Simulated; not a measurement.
# TiNH2 (sextet): BHLYP, wB97M-V, HSE06, B2PLYP, RPA-PBE over vertical spin and charge gaps and displaced geometries, def2-SVP

How well do these functionals follow the top wave-function level for TiNH2 (sextet) over vertical spin and charge gaps and displaced geometries?

Method: def2-SVP, all electrons in the functionals, frozen cores in the correlation of double hybrids and RPA; program: unnamed code, Gaussian basis.

The runs, in order: BHLYP, wB97M-V, HSE06, B2PLYP, RPA-PBE, at charge 0, sextet; charge 0, quartet; charge 0, octet; charge 1, quintet; charge 1, septet; displaced geometry v1; displaced geometry v2 (not every functional at every point).

34 further runs of the same task are left out: 15 for a known fault of the program, 9 that didn't finish, 10 set aside as unsound or not needed.

## (1) The geometry

The geometry is a PBE0/def2-TZVP stationary point (not a proven minimum).

4 atoms, charge 0, spin multiplicity 6.

Atoms are counted from 1 here; the program's logs count them from 0.

Bond lengths: Ti1–N2 2.417 Å, N2–H3 1.025 Å, N2–H4 1.025 Å. Angles: Ti1–N2–H3 126.9°, Ti1–N2–H4 126.9°, H3–N2–H4 106.2°.

No dispersion term is added; wB97M-V holds VV10 nonlocal correlation. HSE06 is the plane-wave form.

The geometry shown and the zero of energy belong to the point charge 0, sextet. The yardstick, UCCSD(T), and other wave-function levels (R restricted, U unrestricted, valence and pair active spaces) come from earlier runs.

## (2) BHLYP, charge 0, sextet

Input file in.yaml:

```yaml
crystal:
  periodic: [false, false, false]
  atoms:
    - {symbol: Ti, position_ang: [0.000000, 0.000000, -0.625607]}
    - {symbol: N, position_ang: [0.000000, 0.000000, 1.791593]}
    - {symbol: H, position_ang: [0.000000, 0.819700, 2.406693]}
    - {symbol: H, position_ang: [0.000000, -0.819700, 2.406693]}
basis:
  gaussian: {orbitals: def2-SVP}
magnetization: {spin_polarized: true, initial_magnetization: 5}
hamiltonian: {xc: {name: BHLYP}}
```

The run is started by

```console
$ dft run in.yaml --threads 1 --pin off --events-out ev --progress --plain --max-ram 2393MiB
```

Standard output, shortened:

```text
Functional definition: BHLYP
  name "BHLYP"
  cite "Becke, J. Chem. Phys. 98, 1372 (1993) doi:10.1063/1.464304"
  cite "Becke, Phys. Rev. A 38, 3098 (1988) doi:10.1103/PhysRevA.38.3098"
  cite "Lee, Yang & Parr, Phys. Rev. B 37, 785 (1988) doi:10.1103/PhysRevB.37.785"
[...]
600 factors; integrals over basis functions are off by at most 4.8e-4 eV
[...]
mean field -24626.78793470 eV, -905.0177639638 hartree, gradient 2.1e-6 eV, S^2 8.754430; 5 other end points of the search recorded, 0 dependent functions left out
reference -24626.78808000 eV, -905.0177693035 hartree; 18, 13 occupied and 37, 42 virtual orbitals, 600 factors
Total energy: -24626.78808000 eV, -905.0177693035 hartree
```

Wall time 26 s (1 thread of Arm Neoverse V2, shared host).

From the report: ⟨S²⟩ of the determinant 8.754 (pure sextet: 8.75).

## (3) BHLYP, charge 0, quartet

in.yaml, as its differences from that of step 2:

```diff
@@ -9,3 +9,3 @@
   gaussian: {orbitals: def2-SVP}
-magnetization: {spin_polarized: true, initial_magnetization: 5}
+magnetization: {spin_polarized: true, initial_magnetization: 3}
 hamiltonian: {xc: {name: BHLYP}}
```

Same command.

Standard output, shortened:

```text
Functional definition: BHLYP
  name "BHLYP"
  cite "Becke, J. Chem. Phys. 98, 1372 (1993) doi:10.1063/1.464304"
  cite "Becke, Phys. Rev. A 38, 3098 (1988) doi:10.1103/PhysRevA.38.3098"
  cite "Lee, Yang & Parr, Phys. Rev. B 37, 785 (1988) doi:10.1103/PhysRevB.37.785"
[...]
600 factors; integrals over basis functions are off by at most 4.8e-4 eV
[...]
mean field -24628.99562289 eV, -905.0988950085 hartree, gradient 9.3e-6 eV, S^2 3.753919; 6 other end points of the search recorded, 0 dependent functions left out
reference -24628.99577351 eV, -905.0989005435 hartree; 17, 14 occupied and 38, 41 virtual orbitals, 600 factors
Total energy: -24628.99577351 eV, -905.0989005435 hartree
```

Wall time 17 s (1 thread of Arm Neoverse V2, shared host).

From the report: ⟨S²⟩ of the determinant 3.754 (pure quartet: 3.75).

From charge 0, sextet: -213.0 kJ/mol.

## (4) BHLYP, charge 0, octet

in.yaml, as its differences from that of step 3:

```diff
@@ -9,3 +9,3 @@
   gaussian: {orbitals: def2-SVP}
-magnetization: {spin_polarized: true, initial_magnetization: 3}
+magnetization: {spin_polarized: true, initial_magnetization: 7}
 hamiltonian: {xc: {name: BHLYP}}
```

Launched as before.

Standard output, shortened:

```text
Functional definition: BHLYP
  name "BHLYP"
  cite "Becke, J. Chem. Phys. 98, 1372 (1993) doi:10.1063/1.464304"
  cite "Becke, Phys. Rev. A 38, 3098 (1988) doi:10.1103/PhysRevA.38.3098"
  cite "Lee, Yang & Parr, Phys. Rev. B 37, 785 (1988) doi:10.1103/PhysRevB.37.785"
[...]
600 factors; integrals over basis functions are off by at most 4.8e-4 eV
[...]
mean field -24617.68256236 eV, -904.6831477022 hartree, gradient 9.8e-6 eV, S^2 15.753782; 3 other end points of the search recorded, 0 dependent functions left out
reference -24617.68271397 eV, -904.6831532737 hartree; 19, 12 occupied and 36, 43 virtual orbitals, 600 factors
Total energy: -24617.68271397 eV, -904.6831532737 hartree
```

Run time: 7.5 s. Hardware: 1 thread of Arm Neoverse V2, shared host.

From the report: ⟨S²⟩ of the determinant 15.754 (pure octet: 15.75).

From charge 0, sextet: +878.5 kJ/mol.

## (5) BHLYP, charge 1, quintet

in.yaml, as its differences from that of step 4:

```diff
@@ -9,3 +9,4 @@
   gaussian: {orbitals: def2-SVP}
-magnetization: {spin_polarized: true, initial_magnetization: 7}
+total_charge: 1
+magnetization: {spin_polarized: true, initial_magnetization: 4}
 hamiltonian: {xc: {name: BHLYP}}
```

The command is unchanged.

Standard output, shortened:

```text
Functional definition: BHLYP
  name "BHLYP"
  cite "Becke, J. Chem. Phys. 98, 1372 (1993) doi:10.1063/1.464304"
  cite "Becke, Phys. Rev. A 38, 3098 (1988) doi:10.1103/PhysRevA.38.3098"
  cite "Lee, Yang & Parr, Phys. Rev. B 37, 785 (1988) doi:10.1103/PhysRevB.37.785"
[...]
600 factors; integrals over basis functions are off by at most 4.8e-4 eV
[...]
mean field -24622.58669591 eV, -904.8633712859 hartree, gradient 1.3e-6 eV, S^2 6.004673; 8 other end points of the search recorded, 0 dependent functions left out
reference -24622.58682881 eV, -904.8633761701 hartree; 17, 13 occupied and 38, 42 virtual orbitals, 600 factors
Total energy: -24622.58682881 eV, -904.8633761701 hartree
```

It took 55 s on 1 thread of Arm Neoverse V2, shared host.

From the report: ⟨S²⟩ of the determinant 6.005 (pure quintet: 6.00).

From charge 0, sextet: +405.4 kJ/mol.

## (6) wB97M-V, charge 0, sextet

in.yaml, as its differences from that of step 5:

```diff
@@ -9,4 +9,4 @@
   gaussian: {orbitals: def2-SVP}
-total_charge: 1
-magnetization: {spin_polarized: true, initial_magnetization: 4}
-hamiltonian: {xc: {name: BHLYP}}
+magnetization: {spin_polarized: true, initial_magnetization: 5}
+hamiltonian: {xc: {name: wB97M-V}}
+output: {forces: true, orbitals: {seedname: orbitals}}
```

Launched as before.

Standard output:

```text
Functional definition: wB97M-V
  name "wB97M-V"
  cite "Mardirossian & Head-Gordon, J. Chem. Phys. 144, 214110 (2016) doi:10.1063/1.4952647"
  cite "Becke, J. Chem. Phys. 107, 8554 (1997) doi:10.1063/1.475007"
  cite "Vydrov & Van Voorhis, J. Chem. Phys. 133, 244103 (2010) doi:10.1063/1.3521275"
  # Of w^i u^j: cxij and so on, Table III.
  parameter omega = 0.3/bohr
  parameter cx = 0.15
  parameter cx01 = 1.007
  parameter cx10 = 0.259
  parameter css00 = 0.443
  parameter css04 = -1.437
  parameter css10 = -4.535
  parameter css20 = -3.390
  parameter css43 = 4.278
  parameter cos00 = 1.000
  parameter cos10 = 1.358
  parameter cos20 = 2.924
  parameter cos21 = -8.812
  parameter cos60 = -1.390
  parameter cos61 = 9.142
  parameter b = 6.0
  parameter c = 0.01
  gx(w, u) = 1 - cx + cx01*u + cx10*w
  gss(w, u) = css00 + css04*u^4 + css10*w + css20*w^2 + css43*w^4*u^3
  gos(w, u) = cos00 + cos10*w + (cos20 + cos21*u)*w^2 + (cos60 + cos61*u)*w^6
  exchange = spin_sum(e_x_unif_sr(omega)*gx(b97_w, b97_u_x)) + cx*exact_x_sr(omega) + exact_x_lr(omega)
  correlation = spin_sum(e_c_pw_mod_same_spin*gss(b97_w, b97_u_same))
      + integral(e_c_pw_mod_opposite_spin*gos(b97_w_opposite, b97_u_opposite)) + vv10(b, c)
600 factors; integrals over basis functions are off by at most 4.8e-4 eV
135 factors; integrals over basis functions are off by at most 3.1e-4 eV
mean field evaluation 1: about -24622.2101 eV, gradient 2.1e1 eV
mean field evaluation 2: about -24624.3732 eV, gradient 1.2e1 eV
mean field evaluation 4: about -24625.1507 eV, gradient 1.0e0 eV
mean field evaluation 8: about -24625.3060 eV, gradient 6.5e-1 eV
mean field evaluation 16: about -24625.5399 eV, gradient 4.6e-3 eV
mean field evaluation 32: about -24625.5976 eV, gradient 2.7e-2 eV
mean field evaluation 64: about -24625.5995 eV, gradient 1.8e-5 eV
mean field -24625.59951840 eV, -904.9740904702 hartree, gradient 4.0e-10 eV, S^2 8.753215; 5 other end points of the search recorded, 0 dependent functions left out
the calculation of the forces begins
reference -24625.59956863 eV, -904.9740923163 hartree; 18, 13 occupied and 37, 42 virtual orbitals, 600 factors
Total energy: -24625.59956863 eV, -904.9740923163 hartree
Atom 0 at     0.000000     0.000000    -0.625607 Å, force    -0.000000    -0.000000     0.027643 eV/Å
Atom 1 at     0.000000     0.000000     1.791593 Å, force     0.000000    -0.000000    -0.409424 eV/Å
Atom 2 at     0.000000     0.819700     2.406693 Å, force    -0.000000     0.144101     0.190891 eV/Å
Atom 3 at     0.000000    -0.819700     2.406693 Å, force    -0.000000    -0.144101     0.190891 eV/Å
Dipole moment:    -0.000000    -0.000000     0.979225 e Å
```

Run time: 3.1 min. Hardware: 1 thread of Arm Neoverse V2, shared host; peak memory 0.29 GiB.

From the report: ⟨S²⟩ of the determinant 8.753 (pure sextet: 8.75).

## (7) wB97M-V, charge 0, quartet

in.yaml, as its differences from that of step 6:

```diff
@@ -9,4 +9,4 @@
   gaussian: {orbitals: def2-SVP}
-magnetization: {spin_polarized: true, initial_magnetization: 5}
+magnetization: {spin_polarized: true, initial_magnetization: 3}
 hamiltonian: {xc: {name: wB97M-V}}
-output: {forces: true, orbitals: {seedname: orbitals}}
+output: {orbitals: {seedname: orbitals}}
```

Same command.

Standard output, shortened:

```text
Functional definition: wB97M-V
  name "wB97M-V"
  cite "Mardirossian & Head-Gordon, J. Chem. Phys. 144, 214110 (2016) doi:10.1063/1.4952647"
  cite "Becke, J. Chem. Phys. 107, 8554 (1997) doi:10.1063/1.475007"
  cite "Vydrov & Van Voorhis, J. Chem. Phys. 133, 244103 (2010) doi:10.1063/1.3521275"
  # Of w^i u^j: cxij and so on, Table III.
[...]
  gx(w, u) = 1 - cx + cx01*u + cx10*w
[...]
600 factors; integrals over basis functions are off by at most 4.8e-4 eV
135 factors; integrals over basis functions are off by at most 3.1e-4 eV
[...]
mean field -24628.02472924 eV, -905.0632153247 hartree, gradient 3.7e-6 eV, S^2 3.758279; 6 other end points of the search recorded, 0 dependent functions left out
reference -24628.02478538 eV, -905.0632173879 hartree; 17, 14 occupied and 38, 41 virtual orbitals, 600 factors
Total energy: -24628.02478538 eV, -905.0632173879 hartree
```

Wall time 1.9 min (1 thread of Arm Neoverse V2, shared host); peak memory 0.28 GiB.

From the report: ⟨S²⟩ of the determinant 3.758 (pure quartet: 3.75).

From charge 0, sextet: -234.0 kJ/mol.

## (8) wB97M-V, charge 0, octet

in.yaml, as its differences from that of step 7:

```diff
@@ -9,3 +9,3 @@
   gaussian: {orbitals: def2-SVP}
-magnetization: {spin_polarized: true, initial_magnetization: 3}
+magnetization: {spin_polarized: true, initial_magnetization: 7}
 hamiltonian: {xc: {name: wB97M-V}}
```

Launched as before.

Standard output, shortened:

```text
Functional definition: wB97M-V
  name "wB97M-V"
  cite "Mardirossian & Head-Gordon, J. Chem. Phys. 144, 214110 (2016) doi:10.1063/1.4952647"
  cite "Becke, J. Chem. Phys. 107, 8554 (1997) doi:10.1063/1.475007"
  cite "Vydrov & Van Voorhis, J. Chem. Phys. 133, 244103 (2010) doi:10.1063/1.3521275"
  # Of w^i u^j: cxij and so on, Table III.
[...]
  gx(w, u) = 1 - cx + cx01*u + cx10*w
[...]
600 factors; integrals over basis functions are off by at most 4.8e-4 eV
135 factors; integrals over basis functions are off by at most 3.1e-4 eV
[...]
mean field -24616.46648409 eV, -904.6384576499 hartree, gradient 6.6e-6 eV, S^2 15.753025; 3 other end points of the search recorded, 0 dependent functions left out
reference -24616.46653338 eV, -904.6384594616 hartree; 19, 12 occupied and 36, 43 virtual orbitals, 600 factors
Total energy: -24616.46653338 eV, -904.6384594616 hartree
```

Wall time 45 s (1 thread of Arm Neoverse V2, shared host); peak memory 0.28 GiB.

From the report: ⟨S²⟩ of the determinant 15.753 (pure octet: 15.75).

From charge 0, sextet: +881.2 kJ/mol.

## (9) wB97M-V, charge 1, quintet

in.yaml, as its differences from that of step 8:

```diff
@@ -9,3 +9,4 @@
   gaussian: {orbitals: def2-SVP}
-magnetization: {spin_polarized: true, initial_magnetization: 7}
+total_charge: 1
+magnetization: {spin_polarized: true, initial_magnetization: 4}
 hamiltonian: {xc: {name: wB97M-V}}
```

Same command.

Standard output, shortened:

```text
Functional definition: wB97M-V
  name "wB97M-V"
  cite "Mardirossian & Head-Gordon, J. Chem. Phys. 144, 214110 (2016) doi:10.1063/1.4952647"
  cite "Becke, J. Chem. Phys. 107, 8554 (1997) doi:10.1063/1.475007"
  cite "Vydrov & Van Voorhis, J. Chem. Phys. 133, 244103 (2010) doi:10.1063/1.3521275"
  # Of w^i u^j: cxij and so on, Table III.
[...]
  gx(w, u) = 1 - cx + cx01*u + cx10*w
[...]
600 factors; integrals over basis functions are off by at most 4.8e-4 eV
135 factors; integrals over basis functions are off by at most 3.1e-4 eV
[...]
mean field -24621.36794649 eV, -904.8185830710 hartree, gradient 8.8e-6 eV, S^2 6.003296; 8 other end points of the search recorded, 0 dependent functions left out
reference -24621.36799178 eV, -904.8185847353 hartree; 17, 13 occupied and 38, 42 virtual orbitals, 600 factors
Total energy: -24621.36799178 eV, -904.8185847353 hartree
```

Run time: 3 min. Hardware: 1 thread of Arm Neoverse V2, shared host; peak memory 0.3 GiB.

From the report: ⟨S²⟩ of the determinant 6.003 (pure quintet: 6.00).

From charge 0, sextet: +408.3 kJ/mol.

## (10) wB97M-V, charge 1, septet

in.yaml, as its differences from that of step 9:

```diff
@@ -10,4 +10,4 @@
 total_charge: 1
-magnetization: {spin_polarized: true, initial_magnetization: 4}
+magnetization: {spin_polarized: true, initial_magnetization: 6}
 hamiltonian: {xc: {name: wB97M-V}}
-output: {orbitals: {seedname: orbitals}}
+output: {forces: true, orbitals: {seedname: orbitals}}
```

The command is unchanged.

Standard output:

```text
Functional definition: wB97M-V
  name "wB97M-V"
  cite "Mardirossian & Head-Gordon, J. Chem. Phys. 144, 214110 (2016) doi:10.1063/1.4952647"
  cite "Becke, J. Chem. Phys. 107, 8554 (1997) doi:10.1063/1.475007"
  cite "Vydrov & Van Voorhis, J. Chem. Phys. 133, 244103 (2010) doi:10.1063/1.3521275"
  # Of w^i u^j: cxij and so on, Table III.
  parameter omega = 0.3/bohr
  parameter cx = 0.15
  parameter cx01 = 1.007
  parameter cx10 = 0.259
  parameter css00 = 0.443
  parameter css04 = -1.437
  parameter css10 = -4.535
  parameter css20 = -3.390
  parameter css43 = 4.278
  parameter cos00 = 1.000
  parameter cos10 = 1.358
  parameter cos20 = 2.924
  parameter cos21 = -8.812
  parameter cos60 = -1.390
  parameter cos61 = 9.142
  parameter b = 6.0
  parameter c = 0.01
  gx(w, u) = 1 - cx + cx01*u + cx10*w
  gss(w, u) = css00 + css04*u^4 + css10*w + css20*w^2 + css43*w^4*u^3
  gos(w, u) = cos00 + cos10*w + (cos20 + cos21*u)*w^2 + (cos60 + cos61*u)*w^6
  exchange = spin_sum(e_x_unif_sr(omega)*gx(b97_w, b97_u_x)) + cx*exact_x_sr(omega) + exact_x_lr(omega)
  correlation = spin_sum(e_c_pw_mod_same_spin*gss(b97_w, b97_u_same))
      + integral(e_c_pw_mod_opposite_spin*gos(b97_w_opposite, b97_u_opposite)) + vv10(b, c)
600 factors; integrals over basis functions are off by at most 4.8e-4 eV
135 factors; integrals over basis functions are off by at most 3.1e-4 eV
mean field evaluation 1: about -24609.3374 eV, gradient 2.3e1 eV
mean field evaluation 2: about -24611.9321 eV, gradient 1.2e1 eV
mean field evaluation 4: about -24612.6640 eV, gradient 8.4e-1 eV
mean field evaluation 8: about -24612.7431 eV, gradient 2.0e-1 eV
mean field evaluation 16: about -24612.7468 eV, gradient 2.4e-2 eV
mean field evaluation 32: about -24612.7470 eV, gradient 6.1e-5 eV
mean field evaluation 64: about -24612.6864 eV, gradient 5.8e-1 eV
mean field -24612.74695463 eV, -904.5017674637 hartree, gradient 5.2e-10 eV, S^2 12.005273; 3 other end points of the search recorded, 0 dependent functions left out
the calculation of the forces begins
reference -24612.74700910 eV, -904.5017694651 hartree; 18, 12 occupied and 37, 43 virtual orbitals, 600 factors
Total energy: -24612.74700910 eV, -904.5017694651 hartree
Atom 0 at     0.000000     0.000000    -0.625607 Å, force    -0.000000     0.000000    -1.762267 eV/Å
Atom 1 at     0.000000     0.000000     1.791593 Å, force    -0.000000    -0.000000     3.338906 eV/Å
Atom 2 at     0.000000     0.819700     2.406693 Å, force    -0.000000     2.753190    -0.788319 eV/Å
Atom 3 at     0.000000    -0.819700     2.406693 Å, force    -0.000000    -2.753190    -0.788319 eV/Å
Dipole moment:    -0.000000    -0.000000     1.411305 e Å
```

Wall time 72 s (1 thread of Arm Neoverse V2, shared host); peak memory 0.28 GiB.

From the report: ⟨S²⟩ of the determinant 12.005 (pure septet: 12.00).

From charge 0, sextet: +1240.1 kJ/mol.

(Part 1 of 3 ends here.)
